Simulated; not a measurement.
# BGeH₉Si₂: a spread of methods and bases

How do the results and run time of BGeH₉Si₂ respond when the settings are drawn wide?

Method: the settings change from run to run; program: unnamed code, Gaussian basis.

**1. The relaxed structure**

The geometry comes from an earlier relaxation with PBE0-D4 in a triple-zeta def2 set; it is a stationary point, not always the lowest conformer.

SMILES `B[SiH2][GeH2][SiH3]`, 13 atoms, charge 0, spin multiplicity 1.

Atoms are counted from 1 here; the program's logs count them from 0.

Bond lengths: B1–Si2 1.983 Å, B1–H5 1.196 Å, B1–H6 1.195 Å, Si2–Ge3 2.404 Å, Si2–H7 1.489 Å, Si2–H8 1.488 Å, Ge3–Si4 2.379 Å, Ge3–H9 1.541 Å, Ge3–H10 1.541 Å, Si4–H11 1.487 Å, Si4–H12 1.487 Å, Si4–H13 1.487 Å. Angles: Si2–B1–H5 120.6°, Si2–B1–H6 121.1°, H5–B1–H6 118.0°, B1–Si2–Ge3 100.6°, B1–Si2–H7 115.4°, B1–Si2–H8 116.0°, Ge3–Si2–H7 106.5°, Ge3–Si2–H8 108.1°, H7–Si2–H8 109.3°, Si2–Ge3–Si4 110.8°, Si2–Ge3–H9 109.8°, Si2–Ge3–H10 108.6°, Si4–Ge3–H9 109.7°, Si4–Ge3–H10 110.2°, H9–Ge3–H10 107.6°, Ge3–Si4–H11 109.7°, Ge3–Si4–H12 111.3°, Ge3–Si4–H13 109.3° and more.

**2. PBE-QIDH/def2-mTZVP**

The input, in.yaml:

```yaml
crystal:
  periodic: [false, false, false]
  atoms:
    - {symbol: B, position_ang: [-1.885513, 1.240177, -0.377740]}
    - {symbol: Si, position_ang: [-1.605508, -0.722982, -0.360040]}
    - {symbol: Ge, position_ang: [0.775662, -0.832843, -0.670875]}
    - {symbol: Si, position_ang: [1.911471, 0.305642, 1.081628]}
    - {symbol: H, position_ang: [-1.749783, 1.883747, 0.620777]}
    - {symbol: H, position_ang: [-2.071268, 1.827337, -1.402185]}
    - {symbol: H, position_ang: [-1.893060, -1.396146, 0.936184]}
    - {symbol: H, position_ang: [-2.251048, -1.483597, -1.464333]}
    - {symbol: H, position_ang: [1.154807, -0.208484, -2.027199]}
    - {symbol: H, position_ang: [1.199196, -2.314362, -0.704850]}
    - {symbol: H, position_ang: [1.488320, -0.246291, 2.395617]}
    - {symbol: H, position_ang: [3.385713, 0.162801, 0.951072]}
    - {symbol: H, position_ang: [1.561510, 1.750503, 1.036745]}
basis:
  gaussian: {orbitals: def2-mTZVP}
hamiltonian: {xc: {name: PBE-QIDH}}
output: {forces: true}
```

Started as:

```console
$ dft run in.yaml --threads 4 --pin off --events-out ev --progress --plain --max-ram 10444MiB
```

What it wrote, cut to the lines that bear on the results:

```text
Functional definition: PBE-QIDH
  name "PBE-QIDH"
  cite "Brémond, Sancho-García, Pérez-Jiménez & Adamo, J. Chem. Phys. 141, 031101 (2014) doi:10.1063/1.4890314"
  cite "Perdew, Burke & Ernzerhof, Phys. Rev. Lett. 77, 3865 (1996) doi:10.1103/PhysRevLett.77.3865"
[...]
1206 factors; integrals over basis functions are off by at most 1.1e-3 eV
[...]
mean field -73060.28520004 eV, -2684.9159590613 hartree, gradient 3.2e-6 eV, S^2 0.000000; 0 other end points of the search recorded, 0 dependent functions left out
20 core orbitals not correlated: weight in the atoms' cores, before any rotation towards them, 1.000 or more for the frozen orbitals, at most 0.000 for the correlated occupied ones
reference -73060.28521744 eV, -2684.9159597008 hartree; 17, 17 occupied and 89, 89 virtual orbitals, 1206 factors
second order -13.91554440 eV of doubles, -0.00000000 eV of singles
[...]
Total energy: -73064.92373224 eV, -2685.0864219756 hartree
Atom 0 at    -1.885513     1.240177    -0.377740 Å, force    -0.051431     0.215374    -0.001655 eV/Å
Atom 1 at    -1.605508    -0.722982    -0.360040 Å, force     0.128726    -0.158789    -0.029511 eV/Å
Atom 2 at     0.775662    -0.832843    -0.670875 Å, force    -0.038344    -0.033430     0.018354 eV/Å
Atom 3 at     1.911471     0.305642     1.081628 Å, force     0.043641    -0.000325     0.010009 eV/Å
Atom 4 at    -1.749783     1.883747     0.620777 Å, force    -0.029327    -0.091481    -0.163074 eV/Å
Atom 5 at    -2.071268     1.827337    -1.402185 Å, force     0.023413    -0.085192     0.168955 eV/Å
Atom 6 at    -1.893060    -1.396146     0.936184 Å, force    -0.009919     0.066503    -0.096860 eV/Å
Atom 7 at    -2.251048    -1.483597    -1.464333 Å, force     0.023078     0.072058     0.094750 eV/Å
Atom 8 at     1.154807    -0.208484    -2.027199 Å, force    -0.019094    -0.038336     0.087894 eV/Å
Atom 9 at     1.199196    -2.314362    -0.704850 Å, force    -0.005335     0.103996    -0.002098 eV/Å
Atom 10 at     1.488320    -0.246291     2.395617 Å, force     0.031852     0.048866    -0.107250 eV/Å
Atom 11 at     3.385713     0.162801     0.951072 Å, force    -0.128249     0.015621     0.011037 eV/Å
Atom 12 at     1.561510     1.750503     1.036745 Å, force     0.030987    -0.114866     0.009448 eV/Å
Dipole moment:    -0.050831     0.022457     0.014142 e Å
```

Run time: 7 s. Hardware: 4 threads of Arm Neoverse V1, shared host; peak memory 0.47 GiB.

Largest force 0.221 eV/Å, dipole 0.28 D.

**3. BHLYP/aug-pcseg-2**

This run has unrestricted orbitals.

Changes to in.yaml since step 2:

```diff
@@ -17,4 +17,5 @@
 basis:
-  gaussian: {orbitals: def2-mTZVP}
-hamiltonian: {xc: {name: PBE-QIDH}}
+  gaussian: {orbitals: aug-pcseg-2}
+magnetization: {spin_polarized: true, initial_magnetization: 0}
+hamiltonian: {xc: {name: BHLYP}}
 output: {forces: true}
```

Launched as before.

What it wrote, cut to the lines that bear on the results:

```text
Functional definition: BHLYP
  name "BHLYP"
  cite "Becke, J. Chem. Phys. 98, 1372 (1993) doi:10.1063/1.464304"
  cite "Becke, Phys. Rev. A 38, 3098 (1988) doi:10.1103/PhysRevA.38.3098"
  cite "Lee, Yang & Parr, Phys. Rev. B 37, 785 (1988) doi:10.1103/PhysRevB.37.785"
[...]
2012 factors; their error is unknown
[...]
mean field -73096.33097780 eV, -2686.2406169616 hartree, gradient 2.0e-5 eV, S^2 0.000000; 0 other end points of the search recorded, 0 dependent functions left out
[...]
reference -73096.33124685 eV, -2686.2406268488 hartree; 37, 37 occupied and 375, 375 virtual orbitals, 2012 factors
Total energy: -73096.33124685 eV, -2686.2406268488 hartree
Atom 0 at    -1.885513     1.240177    -0.377740 Å, force    -0.120202     0.330215     0.002059 eV/Å
Atom 1 at    -1.605508    -0.722982    -0.360040 Å, force    -0.104429    -0.282504     0.001996 eV/Å
[...]
Atom 3 at     1.911471     0.305642     1.081628 Å, force     0.201879     0.143750     0.226953 eV/Å
Atom 4 at    -1.749783     1.883747     0.620777 Å, force    -0.035340    -0.142084    -0.249085 eV/Å
Atom 5 at    -2.071268     1.827337    -1.402185 Å, force     0.045492    -0.128090     0.252736 eV/Å
Atom 6 at    -1.893060    -1.396146     0.936184 Å, force     0.007354     0.126023    -0.226565 eV/Å
Atom 7 at    -2.251048    -1.483597    -1.464333 Å, force     0.072363     0.143927     0.205050 eV/Å
Atom 8 at     1.154807    -0.208484    -2.027199 Å, force    -0.020261    -0.062957     0.120761 eV/Å
Atom 9 at     1.199196    -2.314362    -0.704850 Å, force    -0.014685     0.147670    -0.006711 eV/Å
Atom 10 at     1.488320    -0.246291     2.395617 Å, force     0.077982     0.100277    -0.217031 eV/Å
Atom 11 at     3.385713     0.162801     0.951072 Å, force    -0.250064     0.035264     0.035939 eV/Å
Atom 12 at     1.561510     1.750503     1.036745 Å, force     0.066589    -0.241874     0.017372 eV/Å
Dipole moment:    -0.058985     0.018475     0.012935 e Å
```

Run time: 35 s. Hardware: 4 threads of Arm Neoverse V1, shared host; peak memory 2.5 GiB.

Largest force 0.351 eV/Å, dipole 0.30 D, ⟨S²⟩ 0.000.

**4. BLYP/cc-pVTZ-DK**

Options: unrestricted orbitals, D3(BJ) dispersion.

Changes to in.yaml since step 3:

```diff
@@ -17,5 +17,4 @@
 basis:
-  gaussian: {orbitals: aug-pcseg-2}
+  gaussian: {orbitals: cc-pVTZ-DK}
 magnetization: {spin_polarized: true, initial_magnetization: 0}
-hamiltonian: {xc: {name: BHLYP}}
-output: {forces: true}
+hamiltonian: {xc: {name: BLYP}, dispersion: d3bj}
```

The command is unchanged.

What it wrote:

```text
Functional definition: BLYP
  name "BLYP"
  cite "Becke, Phys. Rev. A 38, 3098 (1988) doi:10.1103/PhysRevA.38.3098"
  cite "Lee, Yang & Parr, Phys. Rev. B 37, 785 (1988) doi:10.1103/PhysRevB.37.785"
  parameter beta = 0.0042
  parameter a = 0.04918
  parameter b = 0.132
  parameter c = 0.2533
  parameter d = 0.349
  exchange = b88_x(beta = beta)
  correlation = lyp_c(a = a, b = b, c = c, d = d)
1664 factors; their error is unknown
mean field evaluation 1: about -73720.8910 eV, gradient 2.5e1 eV
mean field evaluation 2: about -73721.0976 eV, gradient 2.5e1 eV
mean field evaluation 4: about -73724.6238 eV, gradient 1.7e0 eV
mean field evaluation 8: about -73724.6476 eV, gradient 3.3e-2 eV
mean field evaluation 16: about -73724.5826 eV, gradient 8.6e-5 eV
mean field -73724.58262810 eV, -2709.3284392659 hartree, gradient 3.3e-5 eV, S^2 0.000000; 0 other end points of the search recorded, 0 dependent functions left out
reference -73724.58307873 eV, -2709.3284558259 hartree; 37, 37 occupied and 230, 230 virtual orbitals, 1664 factors
Total energy: -73725.27798178 eV, -2709.3539930421 hartree
Relativity: scalar
```

Run time: 6 s. Hardware: 4 threads of Arm Neoverse V1, shared host; peak memory 0.49 GiB.

⟨S²⟩ 0.000.

**5. LC-wPBE/x2c-TZVPPall**

Options: density fitting with cc-pVTZ-jkfit, finite nuclei.

Changes to in.yaml since step 4:

```diff
@@ -17,4 +17,4 @@
 basis:
-  gaussian: {orbitals: cc-pVTZ-DK}
-magnetization: {spin_polarized: true, initial_magnetization: 0}
-hamiltonian: {xc: {name: BLYP}, dispersion: d3bj}
+  gaussian: {orbitals: x2c-TZVPPall, fitting: {mean_field: cc-pVTZ-jkfit}, nuclear_model: gaussian}
+hamiltonian: {xc: {name: LC-wPBE}}
+output: {forces: true}
```

Launched as before.

What it wrote, cut to the lines that bear on the results:

```text
Functional definition: LC-wPBE
  name "LC-wPBE"
  cite "Vydrov & Scuseria, J. Chem. Phys. 125, 234109 (2006) doi:10.1063/1.2409292"
  cite "Heyd & Scuseria, J. Chem. Phys. 120, 7274 (2004) doi:10.1063/1.1668634"
  cite "Ernzerhof & Perdew, J. Chem. Phys. 109, 3313 (1998) doi:10.1063/1.476928"
  cite "Perdew, Burke & Ernzerhof, Phys. Rev. Lett. 77, 3865 (1996) doi:10.1103/PhysRevLett.77.3865"
  parent pbe
[...]
798 factors; integrals over basis functions are off by at most 9.9e-1 eV
798 factors; integrals over basis functions are off by at most 8.0e-6 eV
[...]
mean field -73710.53735131 eV, -2708.8122848639 hartree, gradient 2.7e-5 eV, S^2 0.000000; 0 other end points of the search recorded, 0 dependent functions left out
[...]
reference -73710.53735132 eV, -2708.8122848643 hartree; 37, 37 occupied and 252, 252 virtual orbitals, 798 factors
[...]
Atom 3 at     1.911471     0.305642     1.081628 Å, force    -0.061051    -0.090405    -0.130962 eV/Å
Atom 4 at    -1.749783     1.883747     0.620777 Å, force    -0.017296    -0.025586    -0.058325 eV/Å
Atom 5 at    -2.071268     1.827337    -1.402185 Å, force     0.002002    -0.022309     0.062041 eV/Å
Atom 6 at    -1.893060    -1.396146     0.936184 Å, force    -0.012184     0.066052    -0.096050 eV/Å
Atom 7 at    -2.251048    -1.483597    -1.464333 Å, force     0.023308     0.074381     0.090000 eV/Å
Atom 8 at     1.154807    -0.208484    -2.027199 Å, force    -0.065622    -0.121934     0.268021 eV/Å
Atom 9 at     1.199196    -2.314362    -0.704850 Å, force    -0.069293     0.311491     0.007378 eV/Å
Atom 10 at     1.488320    -0.246291     2.395617 Å, force     0.031530     0.040714    -0.094854 eV/Å
Atom 11 at     3.385713     0.162801     0.951072 Å, force    -0.112554     0.012937     0.007949 eV/Å
Atom 12 at     1.561510     1.750503     1.036745 Å, force     0.029104    -0.102299     0.006306 eV/Å
Dipole moment:    -0.056327     0.027497     0.014786 e Å
```

Run time: 6 s. Hardware: 4 threads of Arm Neoverse V1, shared host; peak memory 0.9 GiB.

Largest force 0.371 eV/Å, dipole 0.31 D.

**6. SPW92/pcseg-2**

This run has high accuracy, the search for lower states set to full.

Changes to in.yaml since step 5:

```diff
@@ -17,4 +17,5 @@
 basis:
-  gaussian: {orbitals: x2c-TZVPPall, fitting: {mean_field: cc-pVTZ-jkfit}, nuclear_model: gaussian}
-hamiltonian: {xc: {name: LC-wPBE}}
-output: {forces: true}
+  gaussian: {orbitals: pcseg-2}
+hamiltonian: {xc: {name: SPW92}}
+accuracy: high
+scf: {lower_state_search: full}
```

The command is unchanged.

What it wrote:

```text
Functional definition: SPW92
  name "SPW92"
  cite "Dirac, Proc. Camb. Phil. Soc. 26, 376 (1930) doi:10.1017/S0305004100016108"
  cite "Slater, Phys. Rev. 81, 385 (1951) doi:10.1103/PhysRev.81.385"
  cite "Perdew & Wang, Phys. Rev. B 45, 13244 (1992) doi:10.1103/PhysRevB.45.13244"
  exchange = slater_x
  correlation = pw_c
4766 factors; integrals over basis functions are off by at most 1.6e-8 eV
mean field evaluation 1: about -72934.5286 eV, gradient 3.8e1 eV
mean field evaluation 2: about -72934.5013 eV, gradient 3.8e1 eV
mean field evaluation 4: about -72938.0729 eV, gradient 1.3e1 eV
mean field evaluation 8: about -72938.7716 eV, gradient 3.8e-1 eV
mean field evaluation 16: about -72938.7720 eV, gradient 7.4e-5 eV
mean field -72938.77198811 eV, -2680.4504308878 hartree, gradient 4.9e-8 eV, S^2 0.000000; 0 other end points of the search recorded, 0 dependent functions left out
reference -72938.77199346 eV, -2680.4504310842 hartree; 37, 37 occupied and 230, 230 virtual orbitals, 4766 factors
Total energy: -72938.77199346 eV, -2680.4504310842 hartree
```

Run time: 15 s. Hardware: 4 threads of Arm Neoverse V1, shared host; peak memory 1.8 GiB.

**7. PBEsol/def2-TZVP**

Set apart from the defaults: multiplicity 3, finite nuclei.

Changes to in.yaml since step 6:

```diff
@@ -17,5 +17,5 @@
 basis:
-  gaussian: {orbitals: pcseg-2}
-hamiltonian: {xc: {name: SPW92}}
-accuracy: high
-scf: {lower_state_search: full}
+  gaussian: {orbitals: def2-TZVP, nuclear_model: gaussian}
+magnetization: {spin_polarized: true, initial_magnetization: 2}
+hamiltonian: {xc: {name: PBEsol}}
+output: {forces: true}
```

Launched as before.

What it wrote, cut to the lines that bear on the results:

```text
Functional definition: PBEsol
  name "PBEsol"
  cite "Perdew et al., Phys. Rev. Lett. 100, 136406 (2008) doi:10.1103/PhysRevLett.100.136406"
  cite "Perdew, Burke & Ernzerhof, Phys. Rev. Lett. 77, 3865 (1996) doi:10.1103/PhysRevLett.77.3865"
  parent pbesol
[...]
1427 factors; their error is unknown
[...]
mean field -72999.48240578 eV, -2682.6814975860 hartree, gradient 2.5e-5 eV, S^2 2.005709; 6 other end points of the search recorded, 0 dependent functions left out
[...]
reference -72999.48246464 eV, -2682.6814997491 hartree; 38, 36 occupied and 169, 171 virtual orbitals, 1427 factors
Total energy: -72999.48246464 eV, -2682.6814997491 hartree
Atom 0 at    -1.885513     1.240177    -0.377740 Å, force     0.197581     1.452186    -0.089087 eV/Å
Atom 1 at    -1.605508    -0.722982    -0.360040 Å, force     0.027021    -0.219302     0.022235 eV/Å
[...]
Atom 3 at     1.911471     0.305642     1.081628 Å, force    -0.315519     0.101914    -0.024669 eV/Å
Atom 4 at    -1.749783     1.883747     0.620777 Å, force     0.048392    -0.566958     0.799609 eV/Å
Atom 5 at    -2.071268     1.827337    -1.402185 Å, force    -0.190766    -0.606736    -0.730489 eV/Å
Atom 6 at    -1.893060    -1.396146     0.936184 Å, force    -0.158799    -0.065333     0.198801 eV/Å
Atom 7 at    -2.251048    -1.483597    -1.464333 Å, force    -0.194397    -0.087303    -0.140919 eV/Å
Atom 8 at     1.154807    -0.208484    -2.027199 Å, force    -0.083376     0.032205    -0.097545 eV/Å
Atom 9 at     1.199196    -2.314362    -0.704850 Å, force    -0.002057    -0.461307    -0.041753 eV/Å
Atom 10 at     1.488320    -0.246291     2.395617 Å, force    -0.047711    -0.111912     0.161681 eV/Å
Atom 11 at     3.385713     0.162801     0.951072 Å, force     0.206141    -0.099482    -0.106358 eV/Å
Atom 12 at     1.561510     1.750503     1.036745 Å, force    -0.022356     0.146567    -0.022733 eV/Å
Dipole moment:     0.325325    -0.384623     0.020258 e Å
```

It took 9 s on 4 threads of Arm Neoverse V1, shared host; peak memory 0.43 GiB.

Largest force 1.468 eV/Å, dipole 2.42 D, ⟨S²⟩ 2.006.

[end of part 1 of 2]
